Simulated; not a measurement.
# The series with 36 electrons, Kr to Lv⁸⁰⁺

What does a rising nuclear charge do to the levels of a fixed set of electrons? The series is run ion by ion, all in [Kr].

The numbers are computed with a radial shooting solver on a logarithmic mesh, Libxc functionals (Dirac Kohn-Sham, BLYP, spin-unpolarised, spherical densities, point nucleus), except any that are marked as measured or tabulated.

## Step 1: What is computed

- electrons: 36
- ions: Kr, Ru⁸⁺, Te¹⁶⁺, Nd²⁴⁺, Er³²⁺, Os⁴⁰⁺, Po⁴⁸⁺, U⁵⁶⁺, Fm⁶⁴⁺, Hs⁷²⁺, Lv⁸⁰⁺
- configuration: [Kr]

The outer shells:

[Kr]
```
[Ar] core
3d [↑↓][↑↓][↑↓][↑↓][↑↓]
4s [↑↓]
4p [↑↓][↑↓][↑↓]
```

In the logs a row gives level, spin channel, occupation and eigenvalue; Etot, Ekin, Encl (electron-nucleus), Eh (Hartree) and Exc are energies, all in hartree; err is the last residual, it the number of iterations.

## Step 2: Kr

The run's settings:

```text
Z 36
configuration [Kr]
relativity Dirac
functional b88,lyp
spin unpolarised
j_filling energy
nucleus point
c 137.035999084
```

Run with:

```sh
> python run_ks.py task.json out
```

This one command runs every case of the session in turn.

Standard output:

```text
1s1/2   1   2.0000        -520.24599954
2s1/2   1   2.0000         -68.49424977
2p1/2   1   2.0000         -61.90786335
2p3/2   1   4.0000         -59.92819509
3s1/2   1   2.0000          -9.68361485
3p1/2   1   2.0000          -7.35912101
3p3/2   1   4.0000          -7.06783693
3d3/2   1   4.0000          -3.01481001
3d5/2   1   6.0000          -2.96690532
4s1/2   1   2.0000          -0.84258412
4p1/2   1   2.0000          -0.35013128
4p3/2   1   4.0000          -0.32649649
Etot -2790.9281809205927
Ekin 2866.243458754633
Encl -6743.0425563609015
Eh 1182.9154670630885
Exc -97.0445503774131
err 1.3085429240668162e-09
it 14
```

Highest occupied level: 4p3/2 at -8.884 eV.

From the orbitals of this run (lengths in bohr):

```tsv
level	occupation	energy (eV)	<r>	outermost maximum (interpolated)	90 % within	nodes
3s1/2	2	-263.50	0.5304	0.467	0.789	2
3p1/2	2	-200.25	0.5336	0.457	0.814	1
3p3/2	4	-192.33	0.5441	0.466	0.830	1
3d3/2	4	-82.037	0.5538	0.409	0.908	0
3d5/2	6	-80.734	0.5578	0.412	0.914	0
4s1/2	2	-22.928	1.569	1.34	2.34	3
4p1/2	2	-9.528	1.918	1.52	2.97	2
4p3/2	4	-8.884	1.969	1.56	3.06	2
```

Radial density 4πr²ρ:

```tsv
r (bohr)	4πr²ρ (e/bohr)
0.00182	1.464
0.00272	2.970
0.00409	5.911
0.00610	11.07
0.00918	19.50
0.0137	30.55
0.0206	41.27
0.0307	44.93
0.0462	39.73
0.0689	38.03
0.104	49.62
0.155	50.65
0.233	32.44
0.347	33.76
0.522	33.52
0.785	13.64
1.17	6.150
1.76	4.720
2.63	1.724
3.95	0.2439
5.89	0.01148
```

## Step 3: Ru⁸⁺

Changes since step 2:

```diff
@@ -1,3 +1,3 @@
-Z 36
-configuration [Kr]
+Z 44
+configuration [Kr] 5s0 4d0 5p0
 relativity Dirac
```

Standard output:

```text
1s1/2   1   2.0000        -810.94701001
2s1/2   1   2.0000        -120.93738765
2p1/2   1   2.0000        -112.14396386
2p3/2   1   4.0000        -107.33042520
3s1/2   1   2.0000         -25.36323511
3p1/2   1   2.0000         -21.95587302
3p3/2   1   4.0000         -21.13472146
3d3/2   1   4.0000         -15.11219868
3d5/2   1   6.0000         -14.95146495
4s1/2   1   2.0000          -7.40044658
4p1/2   1   2.0000          -6.31268943
4p3/2   1   4.0000          -6.16053048
5s1/2   1   0.0000          -3.30750631
4d3/2   1   0.0000          -4.42105699
4d5/2   1   0.0000          -4.39735016
5p1/2   1   0.0000          -2.92960252
5p3/2   1   0.0000          -2.88563583
Etot -4515.970196016154
Ekin 4700.82396234081
Encl -10743.126772995056
Eh 1656.094156863466
Exc -129.76154222537372
err 5.324881811481352e-09
it 14
```

Wall time 0.1 s (1 thread of AMD EPYC 7R43, shared host); peak memory 0.24 GiB.

The top filled level is 4p3/2, -167.64 eV.

## Step 4: Te¹⁶⁺

Changes since step 3:

```diff
@@ -1,2 +1,2 @@
-Z 44
+Z 52
 configuration [Kr] 5s0 4d0 5p0
```

Standard output:

```text
1s1/2   1   2.0000       -1176.28835308
2s1/2   1   2.0000        -192.72410691
2p1/2   1   2.0000        -181.52394102
2p3/2   1   4.0000        -171.42648215
3s1/2   1   2.0000         -49.46191525
3p1/2   1   2.0000         -44.87371626
3p3/2   1   4.0000         -42.96186663
3d3/2   1   4.0000         -34.92229558
3d5/2   1   6.0000         -34.51830461
4s1/2   1   2.0000         -18.59798117
4p1/2   1   2.0000         -16.89733634
4p3/2   1   4.0000         -16.43341979
5s1/2   1   0.0000          -9.62307363
4d3/2   1   0.0000         -13.60853508
4d5/2   1   0.0000         -13.51937413
5p1/2   1   0.0000          -8.92347149
5p3/2   1   0.0000          -8.75883744
Etot -6702.994829384803
Ekin 7096.092069274447
Encl -15757.403596729058
Eh 2121.1862597202453
Exc -162.8695616504378
err 2.6398090176400467e-09
it 14
```

Wall time 0.1 s (1 thread of AMD EPYC 7R43, shared host); peak memory 0.24 GiB.

4p3/2 is the highest filled level (-447.18 eV).

## Step 5: Nd²⁴⁺

Changes since step 4:

```diff
@@ -1,2 +1,2 @@
-Z 52
+Z 60
 configuration [Kr] 5s0 4d0 5p0
```

Standard output:

```text
1s1/2   1   2.0000       -1621.07707027
2s1/2   1   2.0000        -284.94430436
2p1/2   1   2.0000        -271.10819992
2p3/2   1   4.0000        -251.96795819
3s1/2   1   2.0000         -82.00884707
3p1/2   1   2.0000         -76.14505494
3p3/2   1   4.0000         -72.24230495
3d3/2   1   4.0000         -62.14422557
3d5/2   1   6.0000         -61.29111914
4s1/2   1   2.0000         -34.33294730
4p1/2   1   2.0000         -31.98879402
4p3/2   1   4.0000         -30.90586390
5s1/2   1   0.0000         -18.79494427
4d3/2   1   0.0000         -27.02400077
4d5/2   1   0.0000         -26.79915287
5p1/2   1   0.0000         -17.75702141
5p3/2   1   0.0000         -17.33673252
Etot -9372.619702336255
Ekin 10130.990365693651
Encl -21898.658545293983
Eh 2592.0169183384332
Exc -196.96844107435504
err 1.5108724093039304e-09
it 14
```

Wall time 0.09 s (1 thread of AMD EPYC 7R43, shared host); peak memory 0.24 GiB.

Highest occupied level: 4p3/2 at -840.99 eV.

## Step 6: Er³²⁺

Changes since step 5:

```diff
@@ -1,2 +1,2 @@
-Z 60
+Z 68
 configuration [Kr] 5s0 4d0 5p0
```

Standard output:

```text
1s1/2   1   2.0000       -2152.08417032
2s1/2   1   2.0000        -399.51104384
2p1/2   1   2.0000        -382.75316545
2p3/2   1   4.0000        -349.02073363
3s1/2   1   2.0000        -123.50608653
3p1/2   1   2.0000        -116.25600024
3p3/2   1   4.0000        -108.99118367
3d3/2   1   4.0000         -96.78498921
3d5/2   1   6.0000         -95.18263039
4s1/2   1   2.0000         -54.78063723
4p1/2   1   2.0000         -51.75026895
4p3/2   1   4.0000         -49.56741017
5s1/2   1   0.0000         -30.88350450
4d3/2   1   0.0000         -44.62701172
4d5/2   1   0.0000         -44.15937580
5p1/2   1   0.0000         -29.48516678
5p3/2   1   0.0000         -28.59303994
Etot -12553.76766195854
Ekin 13920.37144161591
Encl -29315.76242416197
Eh 3074.104277772757
Exc -232.48095718523427
err 1.3300955476534146e-09
it 14
```

It took 0.09 s on 1 thread of AMD EPYC 7R43, shared host; peak memory 0.24 GiB.

Highest occupied level: 4p3/2 at -1348.8 eV.

## Step 7: Os⁴⁰⁺

Changes since step 6:

```diff
@@ -1,2 +1,2 @@
-Z 68
+Z 76
 configuration [Kr] 5s0 4d0 5p0
```

Standard output:

```text
1s1/2   1   2.0000       -2778.48450714
2s1/2   1   2.0000        -539.13381397
2p1/2   1   2.0000        -519.08205543
2p3/2   1   4.0000        -462.73979237
3s1/2   1   2.0000        -174.73205925
3p1/2   1   2.0000        -165.95680670
3p3/2   1   4.0000        -153.30357845
3d3/2   1   4.0000        -138.92885830
3d5/2   1   6.0000        -136.16261221
4s1/2   1   2.0000         -80.23849338
4p1/2   1   2.0000         -76.46534985
4p3/2   1   4.0000         -72.46012254
5s1/2   1   0.0000         -46.02400070
4d3/2   1   0.0000         -66.44588813
4d5/2   1   0.0000         -65.58279645
5p1/2   1   0.0000         -44.23770964
5p3/2   1   0.0000         -42.54456173
Etot -16285.45129957073
Ekin 18632.685597303378
Encl -38220.276733089726
Eh 3572.033514351045
Exc -269.8936781354276
err 9.526440110540763e-10
it 14
```

Wall time 0.1 s (1 thread of AMD EPYC 7R43, shared host); peak memory 0.24 GiB.

Highest occupied level: 4p3/2 at -1971.7 eV.

## Step 8: Po⁴⁸⁺

Changes since step 7:

```diff
@@ -1,2 +1,2 @@
-Z 76
+Z 84
 configuration [Kr] 5s0 4d0 5p0
```

Standard output:

```text
1s1/2   1   2.0000       -3512.86338892
2s1/2   1   2.0000        -707.61058378
2p1/2   1   2.0000        -683.76399445
2p3/2   1   4.0000        -593.32870318
3s1/2   1   2.0000        -236.79054020
3p1/2   1   2.0000        -226.30931786
3p3/2   1   4.0000        -205.31670607
3d3/2   1   4.0000        -188.70148062
3d5/2   1   6.0000        -184.22042769
4s1/2   1   2.0000        -111.13240636
4p1/2   1   2.0000        -106.54173723
4p3/2   1   4.0000         -99.65236752
5s1/2   1   0.0000         -64.41810337
4d3/2   1   0.0000         -92.54005081
4d5/2   1   0.0000         -91.07376011
5p1/2   1   0.0000         -62.20886394
5p3/2   1   0.0000         -59.22708691
Etot -20620.730565560465
Ekin 24523.225818831892
Encl -48924.95899843231
Eh 4090.8583365846616
Exc -309.85572254470674
err 6.650258724946255e-10
it 14
```

Wall time 0.1 s (1 thread of AMD EPYC 7R43, shared host); peak memory 0.24 GiB.

4p3/2 is the highest filled level (-2711.7 eV).

## Step 9: U⁵⁶⁺

Changes since step 8:

```diff
@@ -1,2 +1,2 @@
-Z 84
+Z 92
 configuration [Kr] 5s0 4d0 5p0
```

Standard output:

```text
1s1/2   1   2.0000       -4372.97795427
2s1/2   1   2.0000        -910.38498358
2p1/2   1   2.0000        -882.04363259
2p3/2   1   4.0000        -741.01972084
3s1/2   1   2.0000        -311.25042968
3p1/2   1   2.0000        -298.82000628
3p3/2   1   4.0000        -265.19761259
3d3/2   1   4.0000        -246.25800067
3d5/2   1   6.0000        -239.35147985
4s1/2   1   2.0000        -148.06268142
4p1/2   1   2.0000        -142.55408316
4p3/2   1   4.0000        -131.23105485
5s1/2   1   0.0000         -86.35140551
4d3/2   1   0.0000        -122.98947623
4d5/2   1   0.0000        -120.64675038
5p1/2   1   0.0000         -83.67342479
5p3/2   1   0.0000         -78.68868886
Etot -25633.69905349901
Ekin 31998.946220699265
Encl -61916.321648926176
Eh 4636.99010988316
Exc -353.31373515525627
err 1.2079455955852227e-08
it 13
```

Run time: 0.09 s. Hardware: 1 thread of AMD EPYC 7R43, shared host; peak memory 0.24 GiB.

The top filled level is 4p3/2, -3571.0 eV.

## Step 10: Fm⁶⁴⁺

Changes since step 9:

```diff
@@ -1,2 +1,2 @@
-Z 92
+Z 100
 configuration [Kr] 5s0 4d0 5p0
```

Standard output:

```text
1s1/2   1   2.0000       -5385.00769510
2s1/2   1   2.0000       -1155.59612780
2p1/2   1   2.0000       -1121.73314823
2p3/2   1   4.0000        -906.05104444
3s1/2   1   2.0000        -400.41750429
3p1/2   1   2.0000        -385.69704945
3p3/2   1   4.0000        -333.13468312
3d3/2   1   4.0000        -311.77493205
3d5/2   1   6.0000        -301.54760745
4s1/2   1   2.0000        -191.89691076
4p1/2   1   2.0000        -185.33126113
4p3/2   1   4.0000        -167.29758619
5s1/2   1   0.0000        -112.23375490
4d3/2   1   0.0000        -157.88988296
4d5/2   1   0.0000        -154.32064699
5p1/2   1   0.0000        -109.02480995
5p3/2   1   0.0000        -100.98679634
Etot -31432.40994701118
Ekin 41756.94158129602
Encl -78006.99462001854
Eh 5219.416370111383
Exc -401.77327840004625
err 3.1854809353408447e-10
it 15
```

It took 0.1 s on 1 thread of AMD EPYC 7R43, shared host; peak memory 0.24 GiB.

Highest occupied level: 4p3/2 at -4552.4 eV.

## Step 11: Hs⁷²⁺

Changes since step 10:

```diff
@@ -1,2 +1,2 @@
-Z 100
+Z 108
 configuration [Kr] 5s0 4d0 5p0
```

Standard output:

```text
1s1/2   1   2.0000       -6590.17219793
2s1/2   1   2.0000       -1456.23885848
2p1/2   1   2.0000       -1415.23891318
2p3/2   1   4.0000       -1088.62428726
3s1/2   1   2.0000        -507.88861568
3p1/2   1   2.0000        -490.37164288
3p3/2   1   4.0000        -409.32435176
3d3/2   1   4.0000        -385.43771273
3d5/2   1   6.0000        -370.78416258
4s1/2   1   2.0000        -243.95813333
4p1/2   1   2.0000        -236.13264405
4p3/2   1   4.0000        -207.96286948
5s1/2   1   0.0000        -142.68204717
4d3/2   1   0.0000        -197.34792919
4d5/2   1   0.0000        -192.11322940
5p1/2   1   0.0000        -138.85294768
5p3/2   1   0.0000        -126.18553295
Etot -38185.24297932379
Ekin 55121.329358949675
Encl -98700.76601657298
Eh 5852.093441666046
Exc -457.8997633665346
err 1.8673507051588982e-08
it 13
```

Wall time 0.1 s (1 thread of AMD EPYC 7R43, shared host); peak memory 0.24 GiB.

The top filled level is 4p3/2, -5659.0 eV.

## Step 12: Lv⁸⁰⁺

Changes since step 11:

```diff
@@ -1,2 +1,2 @@
-Z 108
+Z 116
 configuration [Kr] 5s0 4d0 5p0
```

Standard output:

```text
1s1/2   1   2.0000       -8060.33744233
2s1/2   1   2.0000       -1835.30430894
2p1/2   1   2.0000       -1784.33828264
2p3/2   1   4.0000       -1288.80378532
3s1/2   1   2.0000        -639.84709636
3p1/2   1   2.0000        -618.70799159
3p3/2   1   4.0000        -493.93953109
3d3/2   1   4.0000        -467.41140066
3d5/2   1   6.0000        -446.99365152
4s1/2   1   2.0000        -306.45782860
4p1/2   1   2.0000        -297.05123620
4p3/2   1   4.0000        -253.33604978
5s1/2   1   0.0000        -178.70944583
4d3/2   1   0.0000        -241.47127396
4d5/2   1   0.0000        -234.03158253
5p1/2   1   0.0000        -174.12117727
5p3/2   1   0.0000        -154.35054334
Etot -46183.27601605402
Ekin 75035.08281392687
Encl -127251.00026483281
Eh 6559.829723519055
Exc -527.1882886671391
err 1.6078659385881647e-08
it 14
```

Wall time 0.1 s (1 thread of AMD EPYC 7R43, shared host); peak memory 0.24 GiB.

Highest occupied level: 4p3/2 at -6893.6 eV.

## Step 13: Results

```tsv
ion	E (hartree)	ε(3d3/2) (eV)	ε(3d5/2) (eV)	ε(4s1/2) (eV)	ε(4p1/2) (eV)	ε(4p3/2) (eV)	<r>(4p3/2) (bohr)
Kr	-2790.92818	-82.037	-80.734	-22.928	-9.528	-8.884	1.969
Ru⁸⁺	-4515.97020	-411.22	-406.85	-201.38	-171.78	-167.64	1.039
Te¹⁶⁺	-6702.99483	-950.28	-939.29	-506.08	-459.80	-447.18	0.7412
Nd²⁴⁺	-9372.6197	-1691.0	-1667.8	-934.25	-870.46	-840.99	0.5804
Er³²⁺	-12553.7677	-2633.7	-2590.1	-1490.7	-1408.2	-1348.8	0.4777
Os⁴⁰⁺	-16285.4513	-3780.4	-3705.2	-2183.4	-2080.7	-1971.7	0.4057
Po⁴⁸⁺	-20620.7306	-5134.8	-5012.9	-3024.1	-2899.1	-2711.7	0.3522
U⁵⁶⁺	-25633.6991	-6701.0	-6513.1	-4029.0	-3879.1	-3571.0	0.3107
Fm⁶⁴⁺	-31432.4099	-8483.8	-8205.5	-5221.8	-5043.1	-4552.4	0.2775
Hs⁷²⁺	-38185.2430	-10488.3	-10089.6	-6638.4	-6425.5	-5659.0	0.2503
Lv⁸⁰⁺	-46183.2760	-12718.9	-12163.3	-8339.1	-8083.2	-6893.6	0.2276
```

In words: From Kr to Lv⁸⁰⁺ the 4p3/2 level deepens by a factor 776 and shrinks by a factor 8.65. The order of these tabulated levels, which need not hold every outer shell, does not change along the series. The configuration is held, so it need not be the ground state of every ion.
